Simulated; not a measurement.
# CH6BIn: single points with varied inputs

How do the results and run time of CH6BIn respond when the settings are drawn wide?

Computed with an electronic-structure code, Gaussian basis. Level: the settings change from run to run.

### 1 The molecule

An earlier PBE0-D4 in a triple-zeta def2 set relaxation fixed the geometry. In takes a core potential in def2 sets; no spin-orbit term is included.

9 atoms, charge 0, spin multiplicity 1.

Atoms are counted from 1 here; the program's logs count them from 0.

Bond lengths: C1–B2 1.555 Å, C1–H4 1.094 Å, C1–H5 1.105 Å, C1–H6 1.090 Å, B2–In3 2.248 Å, B2–H7 1.203 Å, In3–H8 1.736 Å, In3–H9 1.736 Å. Angles: B2–C1–H4 113.5°, B2–C1–H5 103.3°, B2–C1–H6 117.5°, H4–C1–H5 104.9°, H4–C1–H6 109.8°, H5–C1–H6 106.7°, C1–B2–In3 126.0°, C1–B2–H7 116.7°, In3–B2–H7 117.3°, B2–In3–H8 123.4°, B2–In3–H9 123.8°, H8–In3–H9 112.9°.

### 2 r2SCANh/def2-SVP

Set apart from the defaults: multiplicity 3, D4 dispersion.

Contents of in.yaml:

```yaml
crystal:
  periodic: [false, false, false]
  atoms:
    - {symbol: C, position_ang: [-0.306866, 0.819134, -1.224743]}
    - {symbol: B, position_ang: [-0.533253, 0.342439, 0.237589]}
    - {symbol: In, position_ang: [0.634488, -1.257270, 1.300512]}
    - {symbol: H, position_ang: [-1.225469, 1.137122, -1.727083]}
    - {symbol: H, position_ang: [0.284020, 1.744325, -1.101220]}
    - {symbol: H, position_ang: [0.267042, 0.166920, -1.883730]}
    - {symbol: H, position_ang: [-1.370294, 0.928560, 0.873072]}
    - {symbol: H, position_ang: [0.127233, -2.916032, 1.380131]}
    - {symbol: H, position_ang: [2.123099, -0.965208, 2.145461]}
basis:
  gaussian: {orbitals: def2-SVP}
magnetization: {spin_polarized: true, initial_magnetization: 2}
hamiltonian: {xc: {name: r2SCANh}, dispersion: d4}
output: {forces: true}
```

Command:

```bash
$ dft run in.yaml --threads 2 --pin off --events-out ev --progress --plain --max-ram 4352MiB
```

Standard output, cut to the lines that bear on the results:

```text
Functional definition: r2SCANh
  name "r2SCANh"
  cite "Bursch, Neugebauer, Ehlert & Grimme, J. Chem. Phys. 156, 134105 (2022) doi:10.1063/5.0086040"
  cite "Furness, Kaplan, Ning, Perdew & Sun, J. Phys. Chem. Lett. 11, 8208 (2020) doi:10.1021/acs.jpclett.0c02405"
  cite "Furness, Kaplan, Ning, Perdew & Sun, J. Phys. Chem. Lett. 11, 9248 (2020) doi:10.1021/acs.jpclett.0c03077"
  parent r2scan
[...]
941 factors; integrals over basis functions are off by at most 1.0e-3 eV
[...]
mean field -6979.37705289 eV, -256.4873759019 hartree, gradient 2.5e-5 eV, S^2 2.011374; 3 other end points of the search recorded, 0 dependent functions left out
[...]
reference -6979.37706945 eV, -256.4873765106 hartree; 20, 18 occupied and 64, 66 virtual orbitals, 941 factors
Total energy: -6979.41209940 eV, -256.4886638373 hartree
Atom 0 at    -0.306866     0.819134    -1.224743 Å, force     1.336593     0.284560     0.127577 eV/Å
Atom 1 at    -0.533253     0.342439     0.237589 Å, force    -1.289641     0.813998    -0.781951 eV/Å
Atom 2 at     0.634488    -1.257270     1.300512 Å, force     0.218312    -0.477597     0.465695 eV/Å
Atom 3 at    -1.225469     1.137122    -1.727083 Å, force    -0.426402    -0.338344    -0.015244 eV/Å
Atom 4 at     0.284020     1.744325    -1.101220 Å, force     0.167290     0.085693    -0.393924 eV/Å
Atom 5 at     0.267042     0.166920    -1.883730 Å, force     0.065107    -0.130888    -0.419861 eV/Å
Atom 6 at    -1.370294     0.928560     0.873072 Å, force     0.078684    -0.501253     1.216023 eV/Å
Atom 7 at     0.127233    -2.916032     1.380131 Å, force    -0.306461    -0.092988    -0.185889 eV/Å
Atom 8 at     2.123099    -0.965208     2.145461 Å, force     0.156519     0.356819    -0.012427 eV/Å
Dipole moment:     0.244216    -0.223782     0.080229 e Å
```

Run time: 6 s. Hardware: 2 threads of Arm Neoverse V2, shared host; peak memory 0.26 GiB.

Largest force 1.714 eV/Å, dipole 1.64 D, ⟨S²⟩ 2.011.

### 3 PBE/def2-TZVPP

This run has atoms shaken by 0.15 Å, D4 dispersion.

Contents of in.yaml:

```yaml
crystal:
  periodic: [false, false, false]
  atoms:
    - {symbol: C, position_ang: [-0.343318, 0.778979, -1.337672]}
    - {symbol: B, position_ang: [-0.744037, 0.362445, 0.235148]}
    - {symbol: In, position_ang: [0.758983, -1.191955, 1.195473]}
    - {symbol: H, position_ang: [-1.122170, 1.175880, -1.764484]}
    - {symbol: H, position_ang: [0.070639, 1.589937, -1.261939]}
    - {symbol: H, position_ang: [0.206912, -0.010621, -1.822877]}
    - {symbol: H, position_ang: [-1.398123, 0.855304, 0.601722]}
    - {symbol: H, position_ang: [0.233135, -2.906447, 1.314314]}
    - {symbol: H, position_ang: [2.086373, -1.138118, 2.066496]}
basis:
  gaussian: {orbitals: def2-TZVPP}
hamiltonian: {xc: {name: PBE}, dispersion: d4}
```

Same command.

Standard output:

```text
Functional definition: PBE
  name "PBE"
  cite "Perdew, Burke & Ernzerhof, Phys. Rev. Lett. 77, 3865 (1996) doi:10.1103/PhysRevLett.77.3865"
  parent pbe
  parameter kappa = 0.804
  parameter beta = 0.06672455060314922
  exchange = pbe_x(kappa = kappa, mu = beta*pi^2/3)
  correlation = pbe_c(beta = beta)
1091 factors; their error is unknown
mean field evaluation 1: about -6965.2030 eV, gradient 7.1e1 eV
mean field evaluation 2: about -6908.3000 eV, gradient 1.2e2 eV
mean field evaluation 4: about -6976.3332 eV, gradient 1.9e1 eV
mean field evaluation 8: about -6977.4367 eV, gradient 2.0e-1 eV
mean field evaluation 16: about -6977.4211 eV, gradient 2.2e-4 eV
mean field -6977.42113839 eV, -256.4154973698 hartree, gradient 5.3e-5 eV, S^2 0.000000; 0 other end points of the search recorded, 0 dependent functions left out
reference -6977.42120011 eV, -256.4154996381 hartree; 19, 19 occupied and 177, 177 virtual orbitals, 1091 factors
Total energy: -6977.55863578 eV, -256.4205503057 hartree
```

It took 1.9 s on 2 threads of Arm Neoverse V2, shared host.

### 4 SPW92/def2-TZVP

Set apart from the defaults: coordinates scaled by 1.12.

Contents of in.yaml:

```yaml
crystal:
  periodic: [false, false, false]
  atoms:
    - {symbol: C, position_ang: [-0.343690, 0.917430, -1.371712]}
    - {symbol: B, position_ang: [-0.597243, 0.383532, 0.266100]}
    - {symbol: In, position_ang: [0.710627, -1.408142, 1.456573]}
    - {symbol: H, position_ang: [-1.372525, 1.273576, -1.934332]}
    - {symbol: H, position_ang: [0.318102, 1.953644, -1.233367]}
    - {symbol: H, position_ang: [0.299087, 0.186950, -2.109778]}
    - {symbol: H, position_ang: [-1.534730, 1.039987, 0.977840]}
    - {symbol: H, position_ang: [0.142501, -3.265956, 1.545747]}
    - {symbol: H, position_ang: [2.377871, -1.081033, 2.402917]}
basis:
  gaussian: {orbitals: def2-TZVP}
hamiltonian: {xc: {name: SPW92}}
output: {forces: true}
```

Launched as before.

Standard output, cut to the lines that bear on the results:

```text
Functional definition: SPW92
  name "SPW92"
  cite "Dirac, Proc. Camb. Phil. Soc. 26, 376 (1930) doi:10.1017/S0305004100016108"
  cite "Slater, Phys. Rev. 81, 385 (1951) doi:10.1103/PhysRev.81.385"
  cite "Perdew & Wang, Phys. Rev. B 45, 13244 (1992) doi:10.1103/PhysRevB.45.13244"
[...]
1001 factors; their error is unknown
[...]
mean field -6954.40718984 eV, -255.5697503602 hartree, gradient 2.1e-5 eV, S^2 0.000000; 0 other end points of the search recorded, 0 dependent functions left out
[...]
reference -6954.40724905 eV, -255.5697525361 hartree; 19, 19 occupied and 129, 129 virtual orbitals, 1001 factors
Total energy: -6954.40724905 eV, -255.5697525361 hartree
Atom 0 at    -0.343690     0.917430    -1.371712 Å, force     0.190207     0.383577     0.405601 eV/Å
Atom 1 at    -0.597243     0.383532     0.266100 Å, force    -0.221615     0.930049    -1.242837 eV/Å
Atom 2 at     0.710627    -1.408142     1.456573 Å, force     0.030466    -0.033826    -0.017657 eV/Å
Atom 3 at    -1.372525     1.273576    -1.934332 Å, force     2.317239    -0.844828     1.345836 eV/Å
Atom 4 at     0.318102     1.953644    -1.233367 Å, force    -1.441564    -2.271390    -0.286244 eV/Å
Atom 5 at     0.299087     0.186950    -2.109778 Å, force    -1.499331     1.660170     1.775510 eV/Å
Atom 6 at    -1.534730     1.039987     0.977840 Å, force     1.520162    -1.067403    -1.149718 eV/Å
Atom 7 at     0.142501    -3.265956     1.545747 Å, force     0.427182     1.476589    -0.080053 eV/Å
Atom 8 at     2.377871    -1.081033     2.402917 Å, force    -1.322745    -0.232940    -0.750439 eV/Å
Dipole moment:    -0.109571     0.249748    -0.243466 e Å
```

Run time: 1.2 s. Hardware: 2 threads of Arm Neoverse V2, shared host.

Largest force 2.856 eV/Å, dipole 1.76 D.

### 5 B97/def2-TZVPP

Contents of in.yaml:

```yaml
crystal:
  periodic: [false, false, false]
  atoms:
    - {symbol: C, position_ang: [-0.306866, 0.819134, -1.224743]}
    - {symbol: B, position_ang: [-0.533253, 0.342439, 0.237589]}
    - {symbol: In, position_ang: [0.634488, -1.257270, 1.300512]}
    - {symbol: H, position_ang: [-1.225469, 1.137122, -1.727083]}
    - {symbol: H, position_ang: [0.284020, 1.744325, -1.101220]}
    - {symbol: H, position_ang: [0.267042, 0.166920, -1.883730]}
    - {symbol: H, position_ang: [-1.370294, 0.928560, 0.873072]}
    - {symbol: H, position_ang: [0.127233, -2.916032, 1.380131]}
    - {symbol: H, position_ang: [2.123099, -0.965208, 2.145461]}
basis:
  gaussian: {orbitals: def2-TZVPP}
hamiltonian: {xc: {name: B97}}
output: {forces: true}
```

Same command.

Standard output, cut to the lines that bear on the results:

```text
Functional definition: B97
  name "B97"
  cite "Becke, J. Chem. Phys. 107, 8554 (1997) doi:10.1063/1.475007"
[...]
      + integral(e_c_pw_opposite_spin*poly(b97_u_opposite, cos0, cos1, cos2))
1168 factors; their error is unknown
[...]
mean field -6984.42247012 eV, -256.6727915653 hartree, gradient 2.7e-5 eV, S^2 0.000000; 0 other end points of the search recorded, 0 dependent functions left out
[...]
reference -6984.42250847 eV, -256.6727929748 hartree; 19, 19 occupied and 177, 177 virtual orbitals, 1168 factors
Total energy: -6984.42250847 eV, -256.6727929748 hartree
Atom 0 at    -0.306866     0.819134    -1.224743 Å, force     0.013275     0.044398    -0.115269 eV/Å
Atom 1 at    -0.533253     0.342439     0.237589 Å, force    -0.134195     0.066211     0.118519 eV/Å
Atom 2 at     0.634488    -1.257270     1.300512 Å, force     0.037409    -0.056765     0.041829 eV/Å
Atom 3 at    -1.225469     1.137122    -1.727083 Å, force    -0.024517     0.007433    -0.031889 eV/Å
Atom 4 at     0.284020     1.744325    -1.101220 Å, force     0.024409     0.039589    -0.016949 eV/Å
Atom 5 at     0.267042     0.166920    -1.883730 Å, force     0.011390    -0.011713    -0.030758 eV/Å
Atom 6 at    -1.370294     0.928560     0.873072 Å, force     0.021727    -0.017240    -0.015516 eV/Å
Atom 7 at     0.127233    -2.916032     1.380131 Å, force    -0.017588    -0.077773     0.008493 eV/Å
Atom 8 at     2.123099    -0.965208     2.145461 Å, force     0.068089     0.005860     0.041539 eV/Å
Dipole moment:    -0.100174     0.235300    -0.236711 e Å
```

Wall time 7 s (2 threads of Arm Neoverse V2, shared host); peak memory 0.45 GiB.

Largest force 0.191 eV/Å, dipole 1.67 D.

### 6 PBE-QIDH/def2-TZVP

This run has finite nuclei.

in.yaml, as its differences from that of step 5:

```diff
@@ -13,4 +13,3 @@
 basis:
-  gaussian: {orbitals: def2-TZVPP}
-hamiltonian: {xc: {name: B97}}
-output: {forces: true}
+  gaussian: {orbitals: def2-TZVP, nuclear_model: gaussian}
+hamiltonian: {xc: {name: PBE-QIDH}}
```

Same command.

Standard output, cut to the lines that bear on the results:

```text
Functional definition: PBE-QIDH
  name "PBE-QIDH"
  cite "Brémond, Sancho-García, Pérez-Jiménez & Adamo, J. Chem. Phys. 141, 031101 (2014) doi:10.1063/1.4890314"
  cite "Perdew, Burke & Ernzerhof, Phys. Rev. Lett. 77, 3865 (1996) doi:10.1103/PhysRevLett.77.3865"
[...]
1175 factors; integrals over basis functions are off by at most 1.2e-3 eV
[...]
mean field -6969.93199499 eV, -256.1402764262 hartree, gradient 7.2e-6 eV, S^2 0.000000; 0 other end points of the search recorded, 0 dependent functions left out
6 core orbitals not correlated: weight in the atoms' cores, before any rotation towards them, 1.000 or more for the frozen orbitals, at most 0.000 for the correlated occupied ones
reference -6969.93201266 eV, -256.1402770757 hartree; 13, 13 occupied and 129, 129 virtual orbitals, 1175 factors
second order -17.07230347 eV of doubles, -0.00000000 eV of singles
Total energy: -6975.62278049 eV, -256.3494089359 hartree
```

Wall time 3.3 s (2 threads of Arm Neoverse V2, shared host); peak memory 0.29 GiB.

### 7 RPBE/STO-3G

Set apart from the defaults: D4 dispersion.

in.yaml, as its differences from that of step 6:

```diff
@@ -13,3 +13,4 @@
 basis:
-  gaussian: {orbitals: def2-TZVP, nuclear_model: gaussian}
-hamiltonian: {xc: {name: PBE-QIDH}}
+  gaussian: {orbitals: STO-3G}
+hamiltonian: {xc: {name: RPBE}, dispersion: d4}
+output: {forces: true}
```

Same command.

Standard output, cut to the lines that bear on the results:

```text
Functional definition: RPBE
  name "RPBE"
  cite "Hammer, Hansen & Nørskov, Phys. Rev. B 59, 7413 (1999) doi:10.1103/PhysRevB.59.7413"
  cite "Perdew, Burke & Ernzerhof, Phys. Rev. Lett. 77, 3865 (1996) doi:10.1103/PhysRevLett.77.3865"
[...]
578 factors; integrals over basis functions are off by at most 9.8e-5 eV
[...]
mean field -156475.76284625 eV, -5750.3782215181 hartree, gradient 8.8e-6 eV, S^2 0.000000; 0 other end points of the search recorded, 0 dependent functions left out
[...]
reference -156475.76286990 eV, -5750.3782223874 hartree; 33, 33 occupied and 10, 10 virtual orbitals, 578 factors
Total energy: -156476.24431262 eV, -5750.3959150810 hartree
Atom 0 at    -0.306866     0.819134    -1.224743 Å, force    -0.003939     0.350051     0.100142 eV/Å
Atom 1 at    -0.533253     0.342439     0.237589 Å, force     0.879695    -2.002579     2.150986 eV/Å
Atom 2 at     0.634488    -1.257270     1.300512 Å, force    -0.157576     0.203638    -0.135066 eV/Å
Atom 3 at    -1.225469     1.137122    -1.727083 Å, force    -0.480264     0.087113    -0.352477 eV/Å
Atom 4 at     0.284020     1.744325    -1.101220 Å, force     0.305396     0.432629    -0.092374 eV/Å
Atom 5 at     0.267042     0.166920    -1.883730 Å, force     0.257982    -0.401211    -0.393753 eV/Å
Atom 6 at    -1.370294     0.928560     0.873072 Å, force     0.218782    -0.082301    -0.324058 eV/Å
Atom 7 at     0.127233    -2.916032     1.380131 Å, force     0.621529     1.808545    -0.043032 eV/Å
Atom 8 at     2.123099    -0.965208     2.145461 Å, force    -1.641605    -0.395885    -0.910368 eV/Å
Dipole moment:     0.058790     0.010215    -0.042048 e Å
```

It took 0.85 s on 2 threads of Arm Neoverse V2, shared host.

Largest force 3.068 eV/Å, dipole 0.35 D.

### 8 wB97X-V/def2-mTZVP

Set apart from the defaults: multiplicity 3, density fitting with def2-universal-jkfit.

in.yaml, as its differences from that of step 7:

```diff
@@ -13,4 +13,4 @@
 basis:
-  gaussian: {orbitals: STO-3G}
-hamiltonian: {xc: {name: RPBE}, dispersion: d4}
-output: {forces: true}
+  gaussian: {orbitals: def2-mTZVP, fitting: {mean_field: def2-universal-jkfit}}
+magnetization: {spin_polarized: true, initial_magnetization: 2}
+hamiltonian: {xc: {name: wB97X-V}}
```

Launched as before.

Standard output, cut to the lines that bear on the results:

```text
Functional definition: wB97X-V
  name "wB97X-V"
  cite "Mardirossian & Head-Gordon, Phys. Chem. Chem. Phys. 16, 9904 (2014) doi:10.1039/C3CP54374A"
  cite "Becke, J. Chem. Phys. 107, 8554 (1997) doi:10.1063/1.475007"
  cite "Vydrov & Van Voorhis, J. Chem. Phys. 133, 244103 (2010) doi:10.1063/1.3521275"
[...]
      + integral(e_c_pw_opposite_spin*poly(b97_u_opposite, cos0, cos1)) + vv10(b, c)
476 factors; integrals over basis functions are off by at most 6.9e-1 eV
476 factors; integrals over basis functions are off by at most 8.6e-6 eV
[...]
mean field -6979.60851159 eV, -256.4958818523 hartree, gradient 2.1e-5 eV, S^2 2.007397; 2 other end points of the search recorded, 0 dependent functions left out
reference -6979.60850950 eV, -256.4958817755 hartree; 20, 18 occupied and 72, 74 virtual orbitals, 476 factors
Total energy: -6979.60850950 eV, -256.4958817755 hartree
```

It took 8 s on 2 threads of Arm Neoverse V2, shared host; peak memory 0.34 GiB.

⟨S²⟩ 2.007.

### 9 wB97X-V/def2-mTZVPP

Options: charge +1, multiplicity 2, the search for lower states set to full.

in.yaml, as its differences from that of step 8:

```diff
@@ -13,4 +13,6 @@
 basis:
-  gaussian: {orbitals: def2-mTZVP, fitting: {mean_field: def2-universal-jkfit}}
-magnetization: {spin_polarized: true, initial_magnetization: 2}
+  gaussian: {orbitals: def2-mTZVPP}
+total_charge: 1
+magnetization: {spin_polarized: true, initial_magnetization: 1}
 hamiltonian: {xc: {name: wB97X-V}}
+scf: {lower_state_search: full}
```

Launched as before.

Standard output, cut to the lines that bear on the results:

```text
Functional definition: wB97X-V
  name "wB97X-V"
  cite "Mardirossian & Head-Gordon, Phys. Chem. Chem. Phys. 16, 9904 (2014) doi:10.1039/C3CP54374A"
  cite "Becke, J. Chem. Phys. 107, 8554 (1997) doi:10.1063/1.475007"
  cite "Vydrov & Van Voorhis, J. Chem. Phys. 133, 244103 (2010) doi:10.1063/1.3521275"
[...]
      + integral(e_c_pw_opposite_spin*poly(b97_u_opposite, cos0, cos1)) + vv10(b, c)
1117 factors; their error is unknown
252 factors; integrals over basis functions are off by at most 1.2e-5 eV
[...]
mean field -6973.94304874 eV, -256.2876799328 hartree, gradient 1.6e-5 eV, S^2 0.757212; 5 other end points of the search recorded, 0 dependent functions left out
reference -6973.94304604 eV, -256.2876798337 hartree; 19, 18 occupied and 85, 86 virtual orbitals, 1117 factors
Total energy: -6973.94304604 eV, -256.2876798337 hartree
```

Wall time 25 s (2 threads of Arm Neoverse V2, shared host); peak memory 0.43 GiB.

⟨S²⟩ 0.757.

### 10 CAM-B3LYP/STO-3G

Options: charge +1, multiplicity 2, restricted open-shell orbitals, atoms shaken by 0.03 Å, relativity set to scalar.

Contents of in.yaml:

```yaml
crystal:
  periodic: [false, false, false]
  atoms:
    - {symbol: C, position_ang: [-0.247498, 0.858810, -1.192115]}
    - {symbol: B, position_ang: [-0.539832, 0.373681, 0.199101]}
    - {symbol: In, position_ang: [0.645036, -1.268034, 1.313914]}
    - {symbol: H, position_ang: [-1.223521, 1.173679, -1.709459]}
    - {symbol: H, position_ang: [0.290010, 1.751929, -1.079110]}
    - {symbol: H, position_ang: [0.299897, 0.198428, -1.923775]}
    - {symbol: H, position_ang: [-1.384742, 0.954797, 0.852751]}
    - {symbol: H, position_ang: [0.101494, -2.920098, 1.405600]}
    - {symbol: H, position_ang: [2.149296, -0.963270, 2.140227]}
basis:
  gaussian: {orbitals: STO-3G}
total_charge: 1
magnetization: {spin_polarized: false, initial_magnetization: 1}
hamiltonian: {xc: {name: CAM-B3LYP}, pseudopotentials: {relativity: scalar}}
output: {forces: true}
```

Same command.

Standard output, cut to the lines that bear on the results:

```text
Functional definition: CAM-B3LYP
  name "CAM-B3LYP"
  cite "Yanai, Tew & Handy, Chem. Phys. Lett. 393, 51 (2004) doi:10.1016/j.cplett.2004.06.011"
  cite "Iikura, Tsuneda, Yanai & Hirao, J. Chem. Phys. 115, 3540 (2001) doi:10.1063/1.1383587"
  cite "Becke, Phys. Rev. A 38, 3098 (1988) doi:10.1103/PhysRevA.38.3098"
  cite "Lee, Yang & Parr, Phys. Rev. B 37, 785 (1988) doi:10.1103/PhysRevB.37.785"
  cite "Vosko, Wilk & Nusair, Can. J. Phys. 58, 1200 (1980) doi:10.1139/p80-159"
[...]
  # Exact exchange under (alpha + beta erf(omega r))/r, Becke's under what is left of 1/r.
[...]
577 factors; integrals over basis functions are off by at most 1.5e-4 eV
162 factors; integrals over basis functions are off by at most 2.8e-6 eV
[...]
Total energy: -159095.61370697 eV, -5846.6559648511 hartree
Relativity: scalar
Atom 0 at    -0.247498     0.858810    -1.192115 Å, force    -1.477922    -2.593407    -2.873376 eV/Å
Atom 1 at    -0.539832     0.373681     0.199101 Å, force    -0.760631     0.077648     1.378020 eV/Å
Atom 2 at     0.645036    -1.268034     1.313914 Å, force     1.175326    -1.717526     1.250598 eV/Å
Atom 3 at    -1.223521     1.173679    -1.709459 Å, force     1.061907    -0.549603     0.858278 eV/Å
Atom 4 at     0.290010     1.751929    -1.079110 Å, force     1.583270     2.346346     0.255843 eV/Å
Atom 5 at     0.299897     0.198428    -1.923775 Å, force    -0.393471     0.662264     0.774443 eV/Å
Atom 6 at    -1.384742     0.954797     0.852751 Å, force     0.769306    -0.949214     0.250234 eV/Å
Atom 7 at     0.101494    -2.920098     1.405600 Å, force     0.000723     2.292421    -0.605684 eV/Å
Atom 8 at     2.149296    -0.963270     2.140227 Å, force    -1.958508     0.431072    -1.288357 eV/Å
Dipole moment:    -0.271957     0.421502    -0.329757 e Å
```

It took 1.9 s on 2 threads of Arm Neoverse V2, shared host.

Largest force 4.143 eV/Å.

### 11 The runs in one table

```csv
level,charge,multiplicity,geometry,functions,energy (eV),time
r2SCANh/def2-SVP,0,3,relaxed,84,-6979.412,6 s
PBE/def2-TZVPP,0,1,shaken,196,-6977.559,1.9 s
SPW92/def2-TZVP,0,1,scaled,148,-6954.407,1.2 s
B97/def2-TZVPP,0,1,relaxed,196,-6984.423,7 s
PBE-QIDH/def2-TZVP,0,1,relaxed,148,-6975.623,3.3 s
RPBE/STO-3G,0,1,relaxed,43,-156476.244,0.85 s
wB97X-V/def2-mTZVP,0,3,relaxed,92,-6979.609,8 s
wB97X-V/def2-mTZVPP,1,2,relaxed,104,-6973.943,25 s
CAM-B3LYP/STO-3G,1,2,shaken,43,-159095.614,1.9 s
```

### 12 Summary of results

| quantity | value |
| --- | --- |
| runs | 9 |
| quickest | RPBE/STO-3G, 0.85 s |
| slowest | wB97X-V/def2-mTZVPP, 25 s |
| spread of total energies, same state and geometry | 149500.6 eV |
| dipole, same state and geometry | 0.35 to 1.67 D |

Run time spans a factor of 29, from RPBE/STO-3G to wB97X-V/def2-mTZVPP. The jobs differ in tasks and options as well as level. The totals spread over 149501 eV; they can't be compared across methods or bases. At the PBE0-D4/def2-TZVP geometry and in the same state, runs without warnings or point charges leave forces up to 3.07 eV/Å (RPBE/STO-3G).
